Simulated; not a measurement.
# Cu on a CoSi₂(111) slab cut from the Fm-3m phase: a probe moved over the surface at fixed height, part 3 of 4

How does the energy of Cu on a CoSi₂(111) slab cut from the Fm-3m phase (6 atoms of substrate and one adsorbate in a 1 × 1 cell) change over two coordinates at once? A grid of runs gives the map.

DFT PBE+D3(BJ), scalar-relativistic, plane waves, PAW.

### 5 Grid point (4/6, 2/6) of the map's two axes

Contents of input.yaml:

```yaml
crystal:
  lattice:
    - [3.7509472838, 0.0, 0.0]
    - [-1.8754736419, 3.2484156361, 0.0]
    - [0.0, 0.0, 21.9234027988]
  atoms:
    - { symbol: Si, position: [0.0, 0.0, 0.1824534283] }
    - { symbol: Co, position: [0.6666666667, 0.3333333333, 0.2173777015] }
    - { symbol: Si, position: [0.3333333333, 0.6666666667, 0.2523019746] }
    - { symbol: Si, position: [0.6666666667, 0.3333333333, 0.3209237326] }
    - { symbol: Co, position: [0.3333333333, 0.6666666667, 0.3578303649] }
    - { symbol: Si, position: [0.0, 0.0, 0.3887810153] }
    - { symbol: Cu, position: [0.6666666667, 0.3333333333, 0.5438664293] }
basis:
  ecutwfc: 420
kpoints:
  mp_grid: { grid: [9, 9, 1] }
hamiltonian:
  xc: pbe
  pseudopotentials: { kind: paw, paw: { folder: soft_1 } }
  dispersion: d3bj
scf:
  occupations: { method: gaussian, width: 0.1 }
output:
  forces: true
  eigenvalues: true
efield:
  axis: 3
  dipole_correction: true
  ramp_width: 0.04
```

Command:

```sh
> dft run input.yaml --threads 1 --pin off --max-ram 3072MiB --backend cpu --events-out ev --progress --plain --runs-dir out
```

What it wrote:

```text
Warning: RAYON_NUM_THREADS=1 ignored (pool sized by the plan → 1); use --threads N
Engine: dft, aarch64-unknown-linux-gnu
Pseudopotentials: kind: paw
Pseudopotential: Si, paw, valence charge 4, recommended cutoff 420 eV (normal), <dir>
Pseudopotential: Co, paw, valence charge 17, recommended cutoff 420 eV (normal), <dir>
Pseudopotential: Cu, paw, valence charge 19, recommended cutoff 420 eV (normal), <dir>
Functional definition: PBE
  parameter kappa = 0.804
  parameter beta = 0.06672455060314922
  exchange = pbe_x(kappa = kappa, mu = beta*pi^2/3)
  correlation = pbe_c(beta = beta)
Crystal: 7 atoms, lattice volume = 267.129 Å³
Basis set: ecut = 420 eV, 5245 PW (Γ), exchange–correlation on 54×54×300 points (8 copies of the dense FFT grid, shifted against one another)
Bands: 42, of which v1, the nominal top of the filled ones, is band 35 counted from 1 (34 counted from 0)
Symmetry: 6 space group operations
Space group: P3m1 (ITA 156), of the structure as read, at distance tolerance 6.4e-5 Å
k-points: 12 of 81 (time reversal used)
Non-local potential: Si, projectors of the file, l = 0: 2, l = 1: 2, l = 2: 1
Non-local potential: Co, projectors of the file, l = 0: 3, l = 1: 2, l = 2: 3, l = 3: 1
Non-local potential: Cu, projectors of the file, l = 0: 3, l = 1: 2, l = 2: 3, l = 3: 1
PAW form: soft (Blöchl's): semilocal exchange-correlation on the pseudo side does not see the compensation charge
PAW one-centre angular grid: Si, 110 points (default); XC on 64 Gauss nodes
PAW one-centre angular grid: Co, 590 points (default); XC on 64 Gauss nodes
PAW one-centre angular grid: Cu, 590 points (default); XC on 64 Gauss nodes
Initial wavefunctions: pseudopotential atomic-orbital guess
Functional: x = pbe(κ = 0.804, μ = 0.2195149727645171), c = pbe(β = 0.06672455060314922)
SCF iter   1: F=—  HF=-19436.482260 eV  |F-HF|=—  |Δ(HF+E_count)|=         —  Δρ=4.36e-1  dr2=1.33e3  ethr=3.10e-3  p=0.000 e·Å  D=2.22e-8 V/Å  ΔV_dip=-0.00 eV  dr2_dipole=4.68e2  V_vac-E_F(+/−)=5.14/5.14 eV  ⟨swp⟩=10.2  Hψ=2638  notcnv=0
efield: sawtooth ramp at fractional position 0.8432 (placed from the atoms, in the widest stretch of the axis that holds none; the zero of the levels goes with the place), width 0.0400; the density the first Hamiltonian is built on has a dipole p = 0.000 e·Å; the dipole correction subtracts the counter field D = 2.22e-8 V/Å, which shifts the + side's vacuum level by -0.00 eV against the − side's; the planar-averaged density in the ramp window peaks in size at 1.1e-5 e/Å³
preconditioner: auto → LDOS  [metal: Δε(μ)=0.012 eV  Ē_g=6.723 eV  σ=0.100 eV  W_gap=0.07  n_scr=56 (ndim 8)  ℏωp=15.2 eV  f_vac=0.490  D(μ)=31.14/eV (n_scr^D=434)  β→1.0]
SCF iter   2: F=—  HF=-19427.942362 eV  |F-HF|=—  |Δ(HF+E_count)|=    8.54e0  Δρ=2.75e-1  dr2=1.76e2  ethr=3.10e-3  p=-0.027 e·Å  D=-1.82e-2 V/Å  ΔV_dip=0.40 eV  dr2_dipole=6.09e0  V_vac-E_F(+/−)=3.42/3.01 eV  ⟨swp⟩=7.4  Hψ=1507  notcnv=0  defer=3
SCF iter   3: F=—  HF=-19425.600753 eV  |F-HF|=—  |Δ(HF+E_count)|=    2.34e0  Δρ=1.92e-1  dr2=8.54e1  ethr=3.10e-3  p=-0.006 e·Å  D=-3.94e-3 V/Å  ΔV_dip=0.09 eV  dr2_dipole=6.89e0  V_vac-E_F(+/−)=4.35/4.26 eV  ⟨swp⟩=4.1  Hψ=1411  notcnv=0  defer=21
SCF iter   4: F=—  HF=-19420.925938 eV  |F-HF|=—  |Δ(HF+E_count)|=    4.67e0  Δρ=4.36e-2  dr2=3.99e0  ethr=3.10e-3  p=0.020 e·Å  D=1.33e-2 V/Å  ΔV_dip=-0.29 eV  dr2_dipole=4.98e-1  V_vac-E_F(+/−)=5.15/5.44 eV  ⟨swp⟩=4.2  Hψ=1365  notcnv=0  defer=25
SCF iter   5: F=—  HF=-19420.823412 eV  |F-HF|=—  |Δ(HF+E_count)|=   1.03e-1  Δρ=2.21e-2  dr2=1.14e0  ethr=3.10e-3  p=0.017 e·Å  D=1.17e-2 V/Å  ΔV_dip=-0.26 eV  dr2_dipole=1.43e-1  V_vac-E_F(+/−)=5.04/5.29 eV  ⟨swp⟩=2.2  Hψ=817  notcnv=0  defer=24
SCF iter   6: F=—  HF=-19421.011073 eV  |F-HF|=—  |Δ(HF+E_count)|=   1.88e-1  Δρ=1.09e-2  dr2=2.47e-1  ethr=1.66e-3  p=0.029 e·Å  D=2.00e-2 V/Å  ΔV_dip=-0.44 eV  dr2_dipole=3.02e-2  V_vac-E_F(+/−)=4.67/5.10 eV  ⟨swp⟩=2.7  Hψ=802  notcnv=0  defer=21
SCF iter   7: F=—  HF=-19420.984379 eV  |F-HF|=—  |Δ(HF+E_count)|=   2.67e-2  Δρ=4.56e-3  dr2=1.16e-1  ethr=3.57e-4  p=0.020 e·Å  D=1.34e-2 V/Å  ΔV_dip=-0.29 eV  dr2_dipole=4.67e-2  V_vac-E_F(+/−)=4.77/5.06 eV  ⟨swp⟩=2.0  Hψ=808  notcnv=0  defer=21
SCF iter   8: F=—  HF=-19420.986615 eV  |F-HF|=—  |Δ(HF+E_count)|=   2.24e-3  Δρ=2.81e-3  dr2=4.17e-2  ethr=1.69e-4  p=0.020 e·Å  D=1.35e-2 V/Å  ΔV_dip=-0.30 eV  dr2_dipole=1.65e-2  V_vac-E_F(+/−)=4.70/5.00 eV  ⟨swp⟩=2.1  Hψ=704  notcnv=0  defer=21
SCF iter   9: F=—  HF=-19420.984807 eV  |F-HF|=—  |Δ(HF+E_count)|=   1.81e-3  Δρ=1.97e-3  dr2=2.10e-2  ethr=6.04e-5  p=0.016 e·Å  D=1.07e-2 V/Å  ΔV_dip=-0.23 eV  dr2_dipole=8.40e-3  V_vac-E_F(+/−)=4.75/4.98 eV  ⟨swp⟩=1.3  Hψ=505  notcnv=0  defer=21
SCF iter  10: F=—  HF=-19420.982890 eV  |F-HF|=—  |Δ(HF+E_count)|=   1.92e-3  Δρ=5.55e-4  dr2=8.51e-4  ethr=3.05e-5  p=0.009 e·Å  D=5.88e-3 V/Å  ΔV_dip=-0.13 eV  dr2_dipole=1.16e-4  V_vac-E_F(+/−)=4.81/4.94 eV  ⟨swp⟩=2.0  Hψ=639  notcnv=0  defer=21
SCF iter  11: F=—  HF=-19420.982868 eV  |F-HF|=—  |Δ(HF+E_count)|=   2.19e-5  Δρ=2.25e-4  dr2=8.67e-5  ethr=1.23e-6  p=0.010 e·Å  D=6.66e-3 V/Å  ΔV_dip=-0.15 eV  dr2_dipole=2.47e-6  V_vac-E_F(+/−)=4.80/4.94 eV  ⟨swp⟩=2.3  Hψ=708  notcnv=0  defer=20
SCF iter  12: F=—  HF=-19420.982881 eV  |F-HF|=—  |Δ(HF+E_count)|=   1.23e-5  Δρ=1.40e-4  dr2=4.53e-5  ethr=1.26e-7  p=0.010 e·Å  D=6.48e-3 V/Å  ΔV_dip=-0.14 eV  dr2_dipole=6.25e-7  V_vac-E_F(+/−)=4.80/4.94 eV  ⟨swp⟩=2.3  Hψ=801  notcnv=0  defer=20
SCF iter  13: F=—  HF=-19420.982902 eV  |F-HF|=—  |Δ(HF+E_count)|=   2.17e-5  Δρ=3.39e-5  dr2=3.83e-6  ethr=6.57e-8  p=0.010 e·Å  D=6.46e-3 V/Å  ΔV_dip=-0.14 eV  dr2_dipole=9.47e-7  V_vac-E_F(+/−)=4.80/4.94 eV  ⟨swp⟩=2.0  Hψ=566  notcnv=0  defer=20
SCF iter  14: F=—  HF=-19420.982908 eV  |F-HF|=—  |Δ(HF+E_count)|=   5.71e-6  Δρ=1.12e-5  dr2=7.35e-7  ethr=5.55e-9  p=0.010 e·Å  D=6.51e-3 V/Å  ΔV_dip=-0.14 eV  dr2_dipole=2.97e-7  V_vac-E_F(+/−)=4.80/4.94 eV  ⟨swp⟩=2.1  Hψ=721  notcnv=0  defer=20
SCF iter  15: F=-19420.982908 eV  HF=-19420.982908 eV  |F-HF|=5.65e-8  |Δ(HF+E_count)|=   3.73e-7  Δρ=4.24e-6  dr2=7.86e-8  ethr=1.45e-10  p=0.010 e·Å  D=6.52e-3 V/Å  ΔV_dip=-0.14 eV  dr2_dipole=2.15e-8  V_vac-E_F(+/−)=4.80/4.94 eV  ⟨swp⟩=16.8  Hψ=2909  notcnv=0
SCF 1 converged in 15 iterations: F = -19420.982908 eV  dr2 = 7.86e-8
SCF converged after 15 iterations
Free energy (F): -19420.982908 eV
Harris-Foulkes:  -19420.982908 eV  (|F-HF|=5.65e-8)
Internal energy: -19420.959706 eV  (E = F + TS)
E sigma→0 (E₀):  -19420.971307 eV
Entropy (-TS):   -0.023202 eV (-3.315 meV/atom)
Fermi energy:    1.182958 eV
Dipole field:    D = 0.006691 V/Å  (p = 0.009878 e·Å, saw-weighted, corrected)
Work function:   Φ+ = 4.7946 eV   Φ− = 4.9413 eV
Levels:          The Fermi level and band energies are counted from a zero that moves with the ramp; work functions are not
--- Per-component energies (eV) ---
  E_band       = -1757.658863
  E_kinetic    = 1017.602167
  E_local      = -53945.125602  (includes V_loc(G=0)·N_el)
  E_nonlocal   = 1871.988024
  E_hartree    = 25854.549694
  E_xc         = -477.895118
  E_vxc        = -515.517250  (∫ρ·V_xc dr)
  E_paw        = -7024.404261  (= ΣΔE_a)
  E_vpaw       = -1895.739559  (= ΣTr[D̂ρ^β])
  E_aug_tail   = 0.001005  (compensation charges beyond the density's cutoff)
  E_efield     = 0.000033  (sawtooth field / dipole correction)
  E_vefield    = 0.054079  (∫n·V_field dr)
  E_ewald      = 13284.468813
  E_disp       = -2.144461  (pairwise vdW)
  E_smearing   = -0.023202  (= −TS)
  E_closure    = 0.000000  (closes the sum)
  Σ components = -19420.982908   (vs F -19420.982908, Δ=0.00e0)
--- Forces (eV/Å), atoms counted from 1 ---
  atom   1  Si     0.00000000    -0.00000000     0.41366035
  atom   2  Co     0.00000000    -0.00000000    -0.59942105
  atom   3  Si     0.00000000    -0.00000000     0.20380395
  atom   4  Si    -0.00000000     0.00000000    -0.00032056
  atom   5  Co     0.00000000     0.00000000     0.14009644
  atom   6  Si     0.00000000     0.00000000     0.20265558
  atom   7  Cu     0.00000000    -0.00000000    -0.36051297
  max |Σ_I F_I| component: 3.83e-5 eV/Å
--- Band table (eV; the first three rows and the last of 12) ---
  k-point 0: bands = ["-109.4485", "-93.4653", "-93.4653", "-66.9005", "-66.9005", "-66.8239", "-56.8202", "-56.8202", "-56.8074", "-56.8074", "-56.7356", "-56.7139", "-11.3885", "-9.3607", "-5.9925", "-2.6526", "-2.6526", "-2.5263", "-2.3801", "-2.3801", "-1.6764", "-0.6896", "-0.6336", "-0.6336", "-0.3211", "-0.3211", "0.1450", "0.2151", "0.2151", "0.3811", "0.3811", "0.4100", "2.1642", "2.1642", "3.2036", "3.6517", "4.0860", "4.0860", "4.2658", "4.5977", "5.2348", "5.2348"]
  k-point 1: bands = ["-109.4485", "-93.4653", "-93.4652", "-66.9005", "-66.9005", "-66.8239", "-56.8205", "-56.8203", "-56.8077", "-56.8075", "-56.7356", "-56.7138", "-11.2203", "-9.1927", "-5.9023", "-3.2698", "-2.6425", "-2.6183", "-2.2625", "-2.1139", "-1.6013", "-0.8550", "-0.7299", "-0.5363", "-0.2883", "-0.2626", "0.0251", "0.2053", "0.2373", "0.3533", "0.3773", "0.4157", "1.4418", "1.7866", "2.8645", "3.2957", "3.4809", "3.6294", "4.2090", "4.7211", "5.1721", "5.7403"]
  k-point 2: bands = ["-109.4485", "-93.4653", "-93.4652", "-66.9006", "-66.9005", "-66.8239", "-56.8212", "-56.8205", "-56.8084", "-56.8077", "-56.7355", "-56.7138", "-10.7215", "-8.6998", "-5.7072", "-4.2567", "-3.1966", "-2.5948", "-1.9523", "-1.8708", "-1.5876", "-1.1057", "-0.8829", "-0.3971", "-0.2606", "-0.2225", "0.0500", "0.2153", "0.2949", "0.3043", "0.3675", "0.4418", "0.7747", "1.1011", "1.1720", "2.3394", "3.1704", "3.3806", "4.5755", "4.7285", "5.4955", "5.7750"]
  k-point 11: bands = ["-109.4485", "-93.4652", "-93.4652", "-66.9007", "-66.9007", "-66.8239", "-56.8219", "-56.8219", "-56.8091", "-56.8091", "-56.7353", "-56.7136", "-7.4757", "-7.4346", "-6.8384", "-6.1056", "-3.9622", "-3.9207", "-3.2021", "-2.0086", "-1.9541", "-0.9919", "-0.7757", "-0.7303", "-0.3459", "-0.1683", "-0.0909", "-0.0051", "0.2281", "0.2319", "0.2637", "0.2674", "0.3545", "1.2230", "1.3447", "1.8510", "2.1669", "2.7097", "4.7011", "4.8021", "5.1462", "5.2640"]
```

Run time: 17 s. Hardware: 1 thread of Arm Neoverse V2, shared host; peak memory 0.46 GiB.

From the log: work function 4.79 eV (top face), 4.94 eV (bottom face); dipole along +c 0.010 e·Å per cell.

### 6 The run at (0/6, 1/6) of the map's two axes

Changes to input.yaml since step 5:

```diff
@@ -12,3 +12,3 @@
     - { symbol: Si, position: [0.0, 0.0, 0.3887810153] }
-    - { symbol: Cu, position: [0.6666666667, 0.3333333333, 0.5438664293] }
+    - { symbol: Cu, position: [0.0, 0.1666666667, 0.5438664293] }
 basis:
```

Command:

```sh
> dft run input.yaml --threads 1 --pin off --max-ram 3072MiB --backend cpu --events-out ev --progress --plain --runs-dir out
```

What it wrote, shortened:

```text
[...]
SCF converged after 17 iterations
Free energy (F): -19421.055173 eV
[...]
E sigma→0 (E₀):  -19421.043301 eV
Entropy (-TS):   -0.023743 eV (-3.392 meV/atom)
Fermi energy:    1.182337 eV
Dipole field:    D = 0.008139 V/Å  (p = 0.012016 e·Å, saw-weighted, corrected)
Work function:   Φ+ = 4.7638 eV   Φ− = 4.9423 eV
[...]
--- Forces (eV/Å), atoms counted from 1 ---
  atom   1  Si    -0.00152036     0.00264868     0.40538276
  atom   2  Co    -0.00237833     0.00338957    -0.57169107
  atom   3  Si     0.00110537    -0.00264747     0.20247202
  atom   4  Si     0.00055304    -0.00299805     0.04377825
  atom   5  Co     0.00167500    -0.01340257     0.08167717
  atom   6  Si    -0.02689555     0.04102560     0.37124678
  atom   7  Cu     0.02746233    -0.02801760    -0.53295400
[...]
--- Band table (eV; the first three rows and the last of 41) ---
[...]
```

Run time: 59 s. Hardware: 1 thread of Arm Neoverse V2, shared host; peak memory 0.63 GiB.

Read from this run: work function 4.76 eV (top face), 4.94 eV (bottom face); dipole along +c 0.012 e·Å per cell.

### 7 Point (0/6, 3/6) of the map's two axes

Changes to input.yaml since step 6:

```diff
@@ -12,3 +12,3 @@
     - { symbol: Si, position: [0.0, 0.0, 0.3887810153] }
-    - { symbol: Cu, position: [0.0, 0.1666666667, 0.5438664293] }
+    - { symbol: Cu, position: [0.0, 0.5, 0.5438664293] }
 basis:
```

Command:

```sh
> dft run input.yaml --threads 1 --pin off --max-ram 3072MiB --backend cpu --events-out ev --progress --plain --runs-dir out
```

What it wrote, shortened:

```text
[...]
SCF converged after 26 iterations
Free energy (F): -19421.016931 eV
[...]
E sigma→0 (E₀):  -19421.004971 eV
Entropy (-TS):   -0.023919 eV (-3.417 meV/atom)
Fermi energy:    1.177614 eV
Dipole field:    D = 0.007183 V/Å  (p = 0.010603 e·Å, saw-weighted, corrected)
Work function:   Φ+ = 4.7900 eV   Φ− = 4.9475 eV
[...]
--- Forces (eV/Å), atoms counted from 1 ---
  atom   1  Si     0.00004829     0.00002788     0.40487208
  atom   2  Co    -0.00151762    -0.00087620    -0.59885793
  atom   3  Si    -0.00184622    -0.00106591     0.21004260
  atom   4  Si    -0.00299266    -0.00172782    -0.00383551
  atom   5  Co    -0.01966861    -0.01135568     0.18247675
  atom   6  Si    -0.00943618    -0.00544798     0.24255226
  atom   7  Cu     0.03541278     0.02044558    -0.43727101
[...]
--- Band table (eV; the first three rows and the last of 25) ---
[...]
```

Run time: 54 s. Hardware: 1 thread of Arm Neoverse V2, shared host; peak memory 0.54 GiB.

This gives work function 4.79 eV (top face), 4.95 eV (bottom face); dipole along +c 0.011 e·Å per cell.

### 8 The run at (1/6, 2/6) of the map's two axes

Changes to input.yaml since step 7:

```diff
@@ -12,3 +12,3 @@
     - { symbol: Si, position: [0.0, 0.0, 0.3887810153] }
-    - { symbol: Cu, position: [0.0, 0.5, 0.5438664293] }
+    - { symbol: Cu, position: [0.1666666667, 0.3333333333, 0.5438664293] }
 basis:
```

Command:

```sh
> dft run input.yaml --threads 1 --pin off --max-ram 3072MiB --backend cpu --events-out ev --progress --plain --runs-dir out
```

What it wrote, shortened:

```text
[...]
SCF converged after 16 iterations
Free energy (F): -19421.044733 eV
[...]
E sigma→0 (E₀):  -19421.032836 eV
Entropy (-TS):   -0.023794 eV (-3.399 meV/atom)
Fermi energy:    1.180048 eV
Dipole field:    D = 0.007833 V/Å  (p = 0.011563 e·Å, saw-weighted, corrected)
Work function:   Φ+ = 4.7737 eV   Φ− = 4.9455 eV
[...]
--- Forces (eV/Å), atoms counted from 1 ---
  atom   1  Si     0.00000000     0.00338669     0.40291643
  atom   2  Co     0.00000000     0.00376262    -0.58579853
  atom   3  Si     0.00000000    -0.00372110     0.20748441
  atom   4  Si     0.00000000    -0.00540718     0.01685646
  atom   5  Co     0.00000000    -0.02573936     0.15243064
  atom   6  Si     0.00000000     0.05002180     0.30988051
  atom   7  Cu     0.00000000    -0.02230592    -0.50381719
[...]
--- Band table (eV; the first three rows and the last of 25) ---
[...]
```

It took 38 s on 1 thread of Arm Neoverse V2, shared host; peak memory 0.54 GiB.

Read from this run: work function 4.77 eV (top face), 4.95 eV (bottom face); dipole along +c 0.012 e·Å per cell.

[end of part 3 of 4]
